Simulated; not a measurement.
**MgO2: an energy map of one atom**

Aim: for MgO2, map the energy of atom 1 (Mg) over a plane.

Method: DFT r2SCAN, scalar-relativistic, plane waves, PAW.

## Step 1: The starting structure

It takes space group R-3m (No. 166, trigonal). The conventional cell has a = 3.210 Å, b = 3.210 Å, c = 10.482 Å, α = 90.00°, β = 90.00°, γ = 120.00°. Mg (site symmetry -3m) is surrounded by 6 O at 2.11 Å. Around O (site symmetry 3m) lie 1 O at 1.49 Å and 3 Mg at 2.11 Å.

As a file:

```
Mg O
1.0
     1.60476    0.92651    3.49398
    -1.60476    0.92651    3.49398
     0.00000   -1.85302    3.49398
Mg O
1 2
Direct
  0.00000 0.00000 0.00000
  0.42879 0.42879 0.42879
  0.57121 0.57121 0.57121
```

It goes back to an entry of the Materials Project, which need not be the stable form.

No relaxation comes first: the listed cell is the starting point.

## Step 2: Zero of energy

The reference gives a free energy of -3063.7041 eV, pressure -5.44 GPa, largest force 0.216 eV/Å and gap on the mesh 2.95 eV. It was computed beforehand with the settings of the runs below.

## Step 3: Setting up an energy map of one atom

Atom 1 (Mg) is moved by p along (1.000, 0.000, 0.000) and q along (0.000, 0.000, 1.000) (Å), all else fixed; its images in the other cells move with it. Points alike by symmetry are run once.

## Step 4: p = -0.200, q = -0.200

Input file input.yaml:

```yaml
crystal:
  lattice:
    - [1.604761016, 0.9265092046, 3.4939788749]
    - [-1.604761016, 0.9265092046, 3.4939788749]
    - [0.0, -1.8530184092, 3.4939788749]
  atoms:
    - { symbol: Mg, position: [-0.0813950181, 0.043234131, -0.0190804435] }
    - { symbol: O, position: [0.428786, 0.428786, 0.428786] }
    - { symbol: O, position: [0.571214, 0.571214, 0.571214] }
basis:
  ecutwfc: 500
kpoints:
  mp_grid: { grid: [12, 12, 12] }
hamiltonian:
  xc: r2scan
scf:
  occupations: { method: gaussian, width: 0.05 }
output:
  forces: true
  stress: true
  eigenvalues: true
```

On the command line:

```
$ dft run input.yaml --threads 1 --pin off --max-ram 2560MiB --backend cpu --events-out ev --progress --plain --runs-dir out
```

Standard output, shortened:

```text
Warning: RAYON_NUM_THREADS=1 ignored (pool sized by the plan → 1); use --threads N
[...]
Pseudopotentials: kind: paw
Pseudopotential: Mg, paw, valence charge 10, recommended cutoff 500 eV (meta_gga), Mg.paw
Pseudopotential: O, paw, valence charge 6, recommended cutoff 500 eV (meta_gga), O.paw
Functional definition: r2SCAN
[...]
Crystal: 3 atoms, lattice volume = 31.170 Å³
Basis set: ecut = 500 eV, 775 PW (Γ), exchange–correlation on 120×120×120 points (64 copies of the dense FFT grid, shifted against one another)
Bands: 15, of which v1, the nominal top of the filled ones, is band 11 counted from 1 (10 counted from 0)
Symmetry: 1 space group operations
Space group: P1 (ITA 1), of the structure as read, at distance tolerance 3.1e-5 Å
[...]
SCF converged after 7 iterations
Free energy (F): -3063.396422 eV
[...]
E sigma→0 (E₀):  -3063.396422 eV
Fermi energy:    7.442109 eV
[...]
--- Forces (eV/Å), atoms counted from 1 ---
  atom   1  Mg     1.86787041    -0.38780561     1.46498195
  atom   2  O     -0.38051255    -0.13920358    -0.24788148
  atom   3  O     -1.48734107     0.52700149    -1.21703446
[...]
--- Stress (GPa, compression-positive) ---
        2.239030      -5.749846       4.091952
       -5.749842      -0.363759      -2.857556
        4.091985      -2.857554      -4.363123
  P = ⅓ Tr σ = -0.8293 GPa (-8.293 kbar)
--- Band table (eV; the first three rows and the last of 868) ---
  k-point 0: bands = ["-70.1938", "-35.3204", "-35.2970", "-35.2828", "-16.3556", "-9.5159", "-1.5830", "2.3007", "2.4482", "5.1958", "5.2475", "11.0987", "11.6056", "19.0849", "20.8128"]
[...]
```

It took 43 s on 1 thread of Intel Xeon 6975P-C (Granite Rapids), shared host; peak memory 0.91 GiB.

## Step 5: Changed: xc pbesol, ecutwfc left out

input.yaml: that of step 4 with these lines changed.

```diff
@@ -9,4 +9,2 @@
     - { symbol: O, position: [0.571214, 0.571214, 0.571214] }
-basis:
-  ecutwfc: 500
 kpoints:
@@ -14,3 +12,3 @@
 hamiltonian:
-  xc: r2scan
+  xc: pbesol
 scf:
@@ -19,3 +17,3 @@
   forces: true
+  eigenvalues: true
   stress: true
-  eigenvalues: true
```

On the command line:

```
$ dft run input.yaml --threads 1 --pin off --max-ram 2560MiB --backend cpu --events-out ev --progress --plain --runs-dir out
```

Standard output:

```text
Warning: RAYON_NUM_THREADS=1 ignored (pool sized by the plan → 1); use --threads N
Engine: dft, x86_64-unknown-linux-gnu
[... 1 set-up line as earlier in the session ...]
Pseudopotential: Mg, paw, valence charge 10, recommended cutoff 420 eV (normal), Mg.paw
Pseudopotential: O, paw, valence charge 6, recommended cutoff 420 eV (normal), O.paw
Functional definition: PBEsol
  exchange = pbesol_x
  correlation = pbesol_c
Crystal: 3 atoms, lattice volume = 31.170 Å³
Basis set: ecut = 420 eV, 617 PW (Γ), exchange–correlation on 54×54×54 points (8 copies of the dense FFT grid, shifted against one another)
Bands: 15, of which v1, the nominal top of the filled ones, is band 11 counted from 1 (10 counted from 0)
[... 2 set-up lines as earlier in the session ...]
k-points: 868 of 1728 (time reversal used)
Non-local potential: Mg, projectors of the file, l = 0: 3, l = 1: 2, l = 2: 1
Non-local potential: O, projectors of the file, l = 0: 2, l = 1: 2, l = 2: 1
PAW form: soft (Blöchl's): semilocal exchange-correlation on the pseudo side does not see the compensation charge
PAW frozen core: Mg, regenerated for the run's functional, and the local potential with it (the file was generated under x = pbe(κ = 0.804, μ = 0.2195149727645171), c = pbe(β = 0.06672455060314922))
PAW frozen core: O, regenerated for the run's functional, and the local potential with it (the file was generated under x = pbe(κ = 0.804, μ = 0.2195149727645171), c = pbe(β = 0.06672455060314922))
PAW one-centre angular grid: Mg, 110 points (default); XC on 64 Gauss nodes
PAW one-centre angular grid: O, 110 points (default); XC on 64 Gauss nodes
Initial density: superposition of atomic densities (neutral atoms: chi_scale 0, normalization atom), corrected by the library's trained network
Initial wavefunctions: pseudopotential atomic-orbital guess
Functional: x = pbesol(κ = 0.804, μ = 0.12345679012345678), c = pbesol(β = 0.046)
SCF iter   1: F=—  HF=-3033.353748 eV  |F-HF|=—  |Δ(HF+E_count)|=         —  Δρ=1.27e-2  dr2=4.16e-2  ethr=1.77e-3  ⟨swp⟩=5.4  Hψ=70571  notcnv=0
preconditioner: auto → none  [insulator: Δε(μ)=2.179 eV  Ē_g=16.004 eV  σ=0.050 eV  W_gap=1.00  n_scr=14 (ndim 8)  ℏωp=24.9 eV  f_vac=0.038  D(μ)=0.00/eV (n_scr^D=0)  ε∞_Penn≈3.4]
SCF iter   2: F=—  HF=-3033.342598 eV  |F-HF|=—  |Δ(HF+E_count)|=   1.12e-2  Δρ=4.99e-3  dr2=4.09e-3  ethr=1.89e-4  ⟨swp⟩=2.0  Hψ=27968  notcnv=0
SCF iter   3: F=—  HF=-3033.341459 eV  |F-HF|=—  |Δ(HF+E_count)|=   1.14e-3  Δρ=1.53e-3  dr2=2.53e-4  ethr=1.86e-5  ⟨swp⟩=2.0  Hψ=20644  notcnv=0
SCF iter   4: F=—  HF=-3033.341625 eV  |F-HF|=—  |Δ(HF+E_count)|=   1.66e-4  Δρ=1.13e-3  dr2=2.91e-4  ethr=1.15e-6  ⟨swp⟩=2.0  Hψ=19248  notcnv=0
SCF iter   5: F=—  HF=-3033.341576 eV  |F-HF|=—  |Δ(HF+E_count)|=   4.88e-5  Δρ=1.69e-4  dr2=2.84e-6  ethr=1.15e-6  ⟨swp⟩=2.1  Hψ=16799  notcnv=0
SCF iter   6: F=—  HF=-3033.341588 eV  |F-HF|=—  |Δ(HF+E_count)|=   1.15e-5  Δρ=1.95e-5  dr2=4.76e-8  ethr=4.55e-10  ⟨swp⟩=3.9  Hψ=59380  notcnv=0
SCF iter   7: F=-3033.341588 eV  HF=-3033.341588 eV  |F-HF|=6.69e-9  |Δ(HF+E_count)|=   6.06e-8  Δρ=5.80e-6  dr2=4.20e-9  ethr=2.16e-10  ⟨swp⟩=2.7  Hψ=47519  notcnv=0
SCF 1 converged in 7 iterations: F = -3033.341588 eV  dr2 = 4.20e-9
SCF converged after 7 iterations
Free energy (F): -3033.341588 eV
Harris-Foulkes:  -3033.341588 eV  (|F-HF|=6.69e-9)
Internal energy: -3033.341588 eV  (E = F + TS)
E sigma→0 (E₀):  -3033.341588 eV
Fermi energy:    7.452198 eV
--- Per-component energies (eV) ---
  E_band       = -354.968383
  E_kinetic    = 425.509523
  E_local      = -2158.830630  (includes V_loc(G=0)·N_el)
  E_nonlocal   = 192.868449
  E_hartree    = 752.958199
  E_xc         = -174.523821
  E_vxc        = -224.346681  (∫ρ·V_xc dr)
  E_paw        = -584.642023  (= ΣΔE_a)
  E_vpaw       = -96.090417  (= ΣTr[D̂ρ^β])
  E_aug_tail   = 0.004880  (compensation charges beyond the density's cutoff)
  E_ewald      = -1486.815604
  E_core_change = 0.129438  (= ΣΔE_core)
  E_smearing   = -0.000000  (= −TS)
  E_closure    = -0.000000  (closes the sum)
  Σ components = -3033.341588   (vs F -3033.341588, Δ=0.00e0)
--- Forces (eV/Å), atoms counted from 1 ---
  atom   1  Mg     1.82985823    -0.38352655     1.43214471
  atom   2  O     -0.37490682    -0.13729718    -0.14812082
  atom   3  O     -1.45495169     0.52082622    -1.28403268
  max |Σ_I F_I| component: 8.79e-6 eV/Å
--- Stress (GPa, compression-positive) ---
        3.193113      -5.678755       4.013979
       -5.678754       0.682816      -2.829736
        4.013977      -2.829733      -4.853188
  P = ⅓ Tr σ = -0.3258 GPa (-3.258 kbar)
--- Band table (eV; the first three rows and the last of 868) ---
  k-point 0: bands = ["-66.8097", "-33.7721", "-33.7505", "-33.7397", "-14.9793", "-8.1882", "-1.3783", "2.7637", "2.9089", "5.5769", "5.6300", "10.6438", "11.1483", "18.2812", "19.8364"]
  k-point 1: bands = ["-66.8096", "-33.7718", "-33.7510", "-33.7421", "-14.9468", "-8.2072", "-1.3277", "2.6120", "2.8501", "5.5149", "5.5975", "10.7744", "11.2858", "18.2783", "19.8208"]
  k-point 2: bands = ["-66.8091", "-33.7711", "-33.7527", "-33.7486", "-14.8566", "-8.2591", "-1.1882", "2.1432", "2.7754", "5.3775", "5.5123", "10.8642", "11.8753", "18.2672", "18.9241"]
  k-point 867: bands = ["-66.8096", "-33.7763", "-33.7506", "-33.7398", "-14.4871", "-9.7910", "1.2982", "2.3174", "2.4473", "6.3256", "6.3595", "8.5432", "11.1728", "15.4517", "20.2456"]
```

Wall time 23 s (1 thread of Intel Xeon 6975P-C (Granite Rapids), shared host); peak memory 0.7 GiB.

```tsv
run	ending	energy change	pressure (GPa)	gap (eV)	force (eV/Å)	cycles	time
step 4	converged	-	-0.8	2.90	2.41	7	43 s
variant	converged	not comparable	-0.3	2.18	2.36	7	23 s
```

After a change of functional the difference of the totals has no physical meaning; the pressure goes from -0.8 to -0.3 GPa, the gap on the mesh goes from 2.90 to 2.18 eV and the largest force goes from 2.41 to 2.36 eV/Å. The cutoff changed too. Cost: 23 s against 43 s.

## Step 6: p = -0.200, q = 0.000

input.yaml: that of step 4 with these lines changed.

```diff
@@ -6,3 +6,3 @@
   atoms:
-    - { symbol: Mg, position: [-0.0813950181, 0.043234131, -0.0190804435] }
+    - { symbol: Mg, position: [-0.0623145746, 0.0623145746, 0.0] }
     - { symbol: O, position: [0.428786, 0.428786, 0.428786] }
```

On the command line:

```
$ dft run input.yaml --threads 1 --pin off --max-ram 2560MiB --backend cpu --events-out ev --progress --plain --runs-dir out
```

Standard output, shortened:

```text
[...]
SCF converged after 6 iterations
Free energy (F): -3063.547684 eV
[...]
E sigma→0 (E₀):  -3063.547684 eV
Fermi energy:    7.407161 eV
[...]
--- Forces (eV/Å), atoms counted from 1 ---
  atom   1  Mg     1.61424335     0.00000000    -0.00000000
  atom   2  O     -0.80711163    -0.28519513     0.50104288
  atom   3  O     -0.80711163     0.28519513    -0.50104288
[...]
--- Stress (GPa, compression-positive) ---
       -0.755969       0.000000       0.000000
        0.000000      -3.102274      -2.801651
        0.000000      -2.801656      -4.232291
  P = ⅓ Tr σ = -2.6968 GPa (-26.968 kbar)
--- Band table (eV; the first three rows and the last of 476) ---
  k-point 0: bands = ["-70.1617", "-35.2822", "-35.2649", "-35.2546", "-16.3228", "-9.5434", "-1.6178", "2.4776", "2.4970", "5.1028", "5.1387", "11.2117", "11.4897", "19.0631", "20.9347"]
[...]
```

It took 21 s on 1 thread of Intel Xeon 6975P-C (Granite Rapids), shared host; peak memory 0.7 GiB.

## Step 7: A further run, with the input changed

input.yaml: that of step 6 with these lines changed.

```diff
@@ -17,5 +17,7 @@
   occupations: { method: gaussian, width: 0.05 }
+  mixing: { algorithm: anderson, beta: 1.0, ndim: 1, preconditioner: none }
+  max_iter: 75
 output:
   forces: true
+  eigenvalues: true
   stress: true
-  eigenvalues: true
```

On the command line:

```
$ dft run input.yaml --threads 1 --pin off --max-ram 2560MiB --backend cpu --events-out ev --progress --plain --runs-dir out
```

Standard output:

```text
Warning: RAYON_NUM_THREADS=1 ignored (pool sized by the plan → 1); use --threads N
[... 5 set-up lines as earlier in the session ...]
  parameter k0 = 0.174
  parameter k1 = 0.065
  parameter a1 = 4.9479
  exchange = r2scan_x(k0 = k0, k1 = k1, a1 = a1)
  correlation = r2scan_c
Crystal: 3 atoms, lattice volume = 31.170 Å³
Basis set: ecut = 500 eV, 775 PW (Γ), exchange–correlation on 120×120×120 points (64 copies of the dense FFT grid, shifted against one another)
Bands: 15, of which v1, the nominal top of the filled ones, is band 11 counted from 1 (10 counted from 0)
Symmetry: 2 space group operations
Space group: C2 (ITA 5), of the structure as read, at distance tolerance 3.1e-5 Å
k-points: 476 of 1728 (time reversal used)
[... 3 set-up lines as earlier in the session ...]
PAW frozen core: Mg, regenerated for the run's functional (the file was generated under x = pbe(κ = 0.804, μ = 0.2195149727645171), c = pbe(β = 0.06672455060314922))
PAW frozen core: O, regenerated for the run's functional (the file was generated under x = pbe(κ = 0.804, μ = 0.2195149727645171), c = pbe(β = 0.06672455060314922))
PAW one-centre angular grid: Mg, 302 points (default); XC on 224 Gauss nodes
PAW one-centre angular grid: O, 302 points (default); XC on 160 Gauss nodes
[... 2 set-up lines as earlier in the session ...]
Functional: x = r2scan, c = r2scan; τ floored in thin density (d = 2e-4 eV/Å³)
SCF iter   1: F=—  HF=-3063.473960 eV  |F-HF|=—  |Δ(HF+E_count)|=         —  Δρ=1.08e-2  dr2=1.20e-2  dr2_τ=1.34e-1  ethr=1.77e-3  ⟨swp⟩=5.4  Hψ=39191  notcnv=0
SCF iter   2: F=—  HF=-3063.548792 eV  |F-HF|=—  |Δ(HF+E_count)|=   7.48e-2  Δρ=3.08e-3  dr2=1.28e-3  dr2_τ=1.25e-4  ethr=5.44e-5  ⟨swp⟩=2.1  Hψ=18126  notcnv=0
SCF iter   3: F=—  HF=-3063.548026 eV  |F-HF|=—  |Δ(HF+E_count)|=   7.65e-4  Δρ=1.62e-3  dr2=4.34e-4  dr2_τ=2.67e-5  ethr=5.84e-6  ⟨swp⟩=2.0  Hψ=14280  notcnv=0
SCF iter   4: F=—  HF=-3063.547795 eV  |F-HF|=—  |Δ(HF+E_count)|=   2.32e-4  Δρ=9.68e-4  dr2=1.76e-4  dr2_τ=1.24e-5  ethr=1.97e-6  ⟨swp⟩=2.0  Hψ=13446  notcnv=0
SCF iter   5: F=—  HF=-3063.547724 eV  |F-HF|=—  |Δ(HF+E_count)|=   7.05e-5  Δρ=6.19e-4  dr2=7.91e-5  dr2_τ=5.93e-6  ethr=7.98e-7  ⟨swp⟩=2.0  Hψ=12376  notcnv=0
SCF iter   6: F=—  HF=-3063.547702 eV  |F-HF|=—  |Δ(HF+E_count)|=   2.21e-5  Δρ=4.16e-4  dr2=3.79e-5  dr2_τ=2.92e-6  ethr=3.60e-7  ⟨swp⟩=2.0  Hψ=12376  notcnv=0
SCF iter   7: F=—  HF=-3063.547692 eV  |F-HF|=—  |Δ(HF+E_count)|=   9.84e-6  Δρ=2.87e-4  dr2=1.87e-5  dr2_τ=1.45e-6  ethr=1.72e-7  ⟨swp⟩=2.0  Hψ=11797  notcnv=0
SCF iter   8: F=—  HF=-3063.547688 eV  |F-HF|=—  |Δ(HF+E_count)|=   4.43e-6  Δρ=2.00e-4  dr2=9.43e-6  dr2_τ=7.20e-7  ethr=8.51e-8  ⟨swp⟩=2.0  Hψ=10519  notcnv=0
SCF iter   9: F=—  HF=-3063.547686 eV  |F-HF|=—  |Δ(HF+E_count)|=   2.09e-6  Δρ=1.41e-4  dr2=4.85e-6  dr2_τ=3.56e-7  ethr=4.28e-8  ⟨swp⟩=2.0  Hψ=10267  notcnv=0
SCF iter  10: F=—  HF=-3063.547685 eV  |F-HF|=—  |Δ(HF+E_count)|=   9.90e-7  Δρ=1.00e-4  dr2=2.67e-6  dr2_τ=1.81e-7  ethr=2.21e-8  ⟨swp⟩=2.0  Hψ=10019  notcnv=0
[... 16 lines left out ...]
SCF iter  27: F=-3063.513141 eV  HF=-3063.571460 eV  |F-HF|=5.83e-2  |Δ(HF+E_count)|=   1.23e-2  Δρ=1.70e-2  dr2=7.06e-2  dr2_τ=6.19e-3  ethr=8.12e-9  ⟨swp⟩=5.0  Hψ=26633  notcnv=0
SCF iter  28: F=-3063.476637 eV  HF=-3063.597449 eV  |F-HF|=1.21e-1  |Δ(HF+E_count)|=   2.60e-2  Δρ=2.45e-2  dr2=1.46e-1  dr2_τ=1.29e-2  ethr=8.12e-9  ⟨swp⟩=5.2  Hψ=29461  notcnv=0
SCF iter  29: F=-3063.397404 eV  HF=-3063.650359 eV  |F-HF|=2.53e-1  |Δ(HF+E_count)|=   5.29e-2  Δρ=3.54e-2  dr2=3.06e-1  dr2_τ=2.68e-2  ethr=8.12e-9  ⟨swp⟩=5.9  Hψ=31466  notcnv=0
SCF iter  30: F=-3063.242716 eV  HF=-3063.763842 eV  |F-HF|=5.21e-1  |Δ(HF+E_count)|=   1.13e-1  Δρ=5.10e-2  dr2=6.30e-1  dr2_τ=5.56e-2  ethr=8.12e-9  ⟨swp⟩=6.5  Hψ=36368  notcnv=0
Mixer restart at iter 30: flushing history
iter 31 has the input of iteration 21 again, and its energy change is against the last iteration that had it
SCF iter  31: F=-3063.547261 eV  HF=-3063.547977 eV  |F-HF|=7.16e-4  |Δ(HF+E_count)|=  6.18e-10  Δρ=1.89e-3  dr2=8.66e-4  dr2_τ=7.61e-5  ethr=8.12e-9  ⟨swp⟩=3.3  Hψ=65845  notcnv=0
Mixer restart at iter 31: flushing history
iteration 31: the SCF's residuals had fallen too slowly under its mixing. It goes on by minimising its free energy, and can end on another state than longer mixing would; under `scf.algorithm: density_mixing` no SCF does so, but by `scf.convergence.dm_fallback`
SCF iter  32: F=—  HF=-3063.547776 eV  |F-HF|=—  |Δ(HF+E_count)|=   2.00e-4  Δρ=1.16e-3  dr2=2.74e-4  dr2_τ=2.98e-5  ethr=8.12e-9  ⟨swp⟩=3.9  Hψ=54152  notcnv=0
SCF iter  33: F=—  HF=-3063.547684 eV  |F-HF|=—  |Δ(HF+E_count)|=   9.27e-5  Δρ=2.55e-5  dr2=1.43e-7  dr2_τ=1.53e-8  ethr=8.12e-9  ⟨swp⟩=2.9  Hψ=26740  notcnv=0
```

Wall time 1.8 min (1 thread of Intel Xeon 6975P-C (Granite Rapids), shared host).

Residual by cycle in both runs. The quantity is the density residual dr2, in eV.

```tsv
cycle	this run	step 6
1	0.012	0.012
4	1.8e-4	2.5e-5
7	1.9e-5	-
10	2.7e-6	-
13	2.8e-6	-
16	2.2e-5	-
18	9.6e-5	-
21	8.7e-4	-
24	0.00781	-
27	0.0706	-
30	0.63	-
33	1.4e-7	-
```

## Step 8: Diagnosis

The job was cancelled at its limit on wall time. What it printed up to there is unfinished.

In the input, scf.mixing.algorithm is anderson; scf.mixing.beta is 1.0; scf.mixing.ndim is 1; scf.mixing.preconditioner is none. Several mixing settings were changed at once, so this run can't tell how much each is to blame.

Remedy: delete scf.mixing.algorithm, scf.mixing.beta, scf.mixing.ndim and scf.mixing.preconditioner (the default then holds).

## Step 9: p = 0.000, q = -0.200

input.yaml: that of step 6 with these lines changed.

```diff
@@ -6,3 +6,3 @@
   atoms:
-    - { symbol: Mg, position: [-0.0623145746, 0.0623145746, 0.0] }
+    - { symbol: Mg, position: [-0.0190804435, -0.0190804435, -0.0190804435] }
     - { symbol: O, position: [0.428786, 0.428786, 0.428786] }
@@ -21 +21,5 @@
   eigenvalues: true
+  write_density: true
+  write_potential: true
+  elf: true
+  volumetric_format: npy
```

On the command line:

```
$ dft run input.yaml --threads 1 --pin off --max-ram 2560MiB --backend cpu --events-out ev --progress --plain --runs-dir out
```

Standard output:

```text
[... 35 lines left out ...]
SCF 1 converged in 7 iterations: F = -3063.576961 eV  dr2 = 1.75e-8
SCF converged after 7 iterations
Free energy (F): -3063.576961 eV
Harris-Foulkes:  -3063.576961 eV  (|F-HF|=7.55e-9)
Internal energy: -3063.576961 eV  (E = F + TS)
E sigma→0 (E₀):  -3063.576961 eV
Fermi energy:    7.452199 eV
--- Per-component energies (eV) ---
  E_band       = -380.002991
  E_kinetic    = 427.668353
  E_local      = -2152.728053  (includes V_loc(G=0)·N_el)
  E_nonlocal   = 190.936764
  E_hartree    = 752.364645
  E_xc         = -173.948019
  E_vxc        = -251.425969  (∫ρ·V_xc dr)
  E_paw        = -615.330746  (= ΣΔE_a)
  E_vpaw       = -115.788466  (= ΣTr[D̂ρ^β])
  E_aug_tail   = 0.002082  (compensation charges beyond the density's cutoff)
  E_vtau       = 16.603494  (kinetic-family band-sum trace: ∫τ·v_τ [+ j·A + Jᵃ·Aᵃ] dr)
  E_ewald      = -1492.451897
  E_core_change = -0.090090  (= ΣΔE_core)
  E_smearing   = -0.000000  (= −TS)
  E_closure    = 0.000000  (closes the sum)
  Σ components = -3063.576961   (vs F -3063.576961, Δ=0.00e0)
--- Forces (eV/Å), atoms counted from 1 ---
  atom   1  Mg     0.00000000    -0.00000000     1.22959240
  atom   2  O     -0.00000000     0.00000000    -0.41820106
  atom   3  O      0.00000000    -0.00000000    -0.81131402
  max |Σ_I F_I| component: 7.73e-5 eV/Å
--- Stress (GPa, compression-positive) ---
       -2.428770       0.000000      -0.000000
        0.000000      -2.428770       0.000000
        0.000000       0.000000      -6.528618
  P = ⅓ Tr σ = -3.7954 GPa (-37.954 kbar)
--- Band table (eV; the first three rows and the last of 189) ---
  k-point 0: bands = ["-70.2299", "-35.3600", "-35.3206", "-35.3206", "-16.3376", "-9.4705", "-1.5609", "2.4015", "2.4015", "5.2234", "5.2234", "11.1507", "11.6614", "19.1173", "20.9808"]
  k-point 1: bands = ["-70.2298", "-35.3597", "-35.3230", "-35.3211", "-16.3056", "-9.4893", "-1.5126", "2.2183", "2.3793", "5.1699", "5.1924", "11.2770", "11.7994", "19.1298", "20.7062"]
  k-point 2: bands = ["-70.2294", "-35.3589", "-35.3294", "-35.3224", "-16.2168", "-9.5405", "-1.3796", "1.7455", "2.3194", "5.0480", "5.1086", "11.3520", "12.4018", "19.1326", "19.6725"]
  k-point 188: bands = ["-70.2299", "-35.3638", "-35.3207", "-35.3207", "-15.8348", "-11.0225", "1.1276", "1.9090", "1.9090", "5.9993", "5.9993", "8.9045", "11.6666", "16.4036", "21.0937"]
```

Wall time 14 s (1 thread of Intel Xeon 6975P-C (Granite Rapids), shared host); peak memory 0.52 GiB.

Axes a, b and c in the maps are those of this run's conventional cell (a, b, c = 3.210, 3.210, 10.482 Å).

Density in a lattice plane of the grid's cell (edges 3.21 and 10.48 Å, at 0.333 of the third edge), which holds Mg and O.

Values in e/Å³, 12 rows by 6 columns:
```
 0.24  0.07  0.27  2.55  6.65  2.67
 0.11  0.03  0.11  0.65  1.61  0.66
 0.26  0.08  0.29  2.58  6.71  2.69
 0.12  0.15  0.12  0.16  0.22  0.16
 0.26  0.47  0.25  0.07  0.03  0.07
 0.11  0.18  0.11  0.04  0.02  0.04
 0.28  0.45  0.27  0.19  1.06  0.22
 0.12  0.13  0.12  2.38 20.63  2.87
 0.24  0.43  0.27  0.09  0.07  0.09
 0.11  0.18  0.11  0.04  0.02  0.04
 0.26  0.51  0.29  0.07  0.04  0.07
 0.12  0.14  0.12  0.16  0.22  0.16
```
Columns run along the first of these edges and rows up along the second, over one cell in 6 and 12 even steps from the bottom left corner. Atoms in the plane (fractional): Mg at (0.67, 0.35), O at (0.67, 0.90), O at (0.67, 0.76).

ELF in the same plane.

Values, 12 rows by 6 columns:
```
0.65 0.05 0.62 0.88 0.46 0.88
0.06 0.01 0.06 0.32 0.68 0.32
0.59 0.03 0.55 0.88 0.45 0.87
0.03 0.03 0.03 0.17 0.26 0.17
0.63 0.81 0.64 0.09 0.02 0.12
0.06 0.09 0.06 0.02 0.01 0.02
0.58 0.76 0.56 0.05 0.25 0.07
0.03 0.05 0.04 0.36 0.28 0.34
0.65 0.77 0.62 0.10 0.01 0.09
0.06 0.10 0.06 0.02 0.01 0.02
0.57 0.66 0.56 0.12 0.02 0.10
0.03 0.03 0.04 0.19 0.25 0.18
```
Columns run along the first of these edges and rows up along the second, over one cell in 6 and 12 even steps from the bottom left corner. Atoms in the plane (fractional): Mg at (0.67, 0.35), O at (0.67, 0.90), O at (0.67, 0.76).

Both are smooth fields of the valence electrons: close to the nuclei they are not physical.

Outside the cores ELF peaks at 0.90 in the shell around O, 0.6 Å from O; 0.90 beside O, off the lines to its neighbours, 0.7 Å from O; 0.90 on the O–Mg line, 0.7 Å from O.

(Part 1 of 2 ends here.)
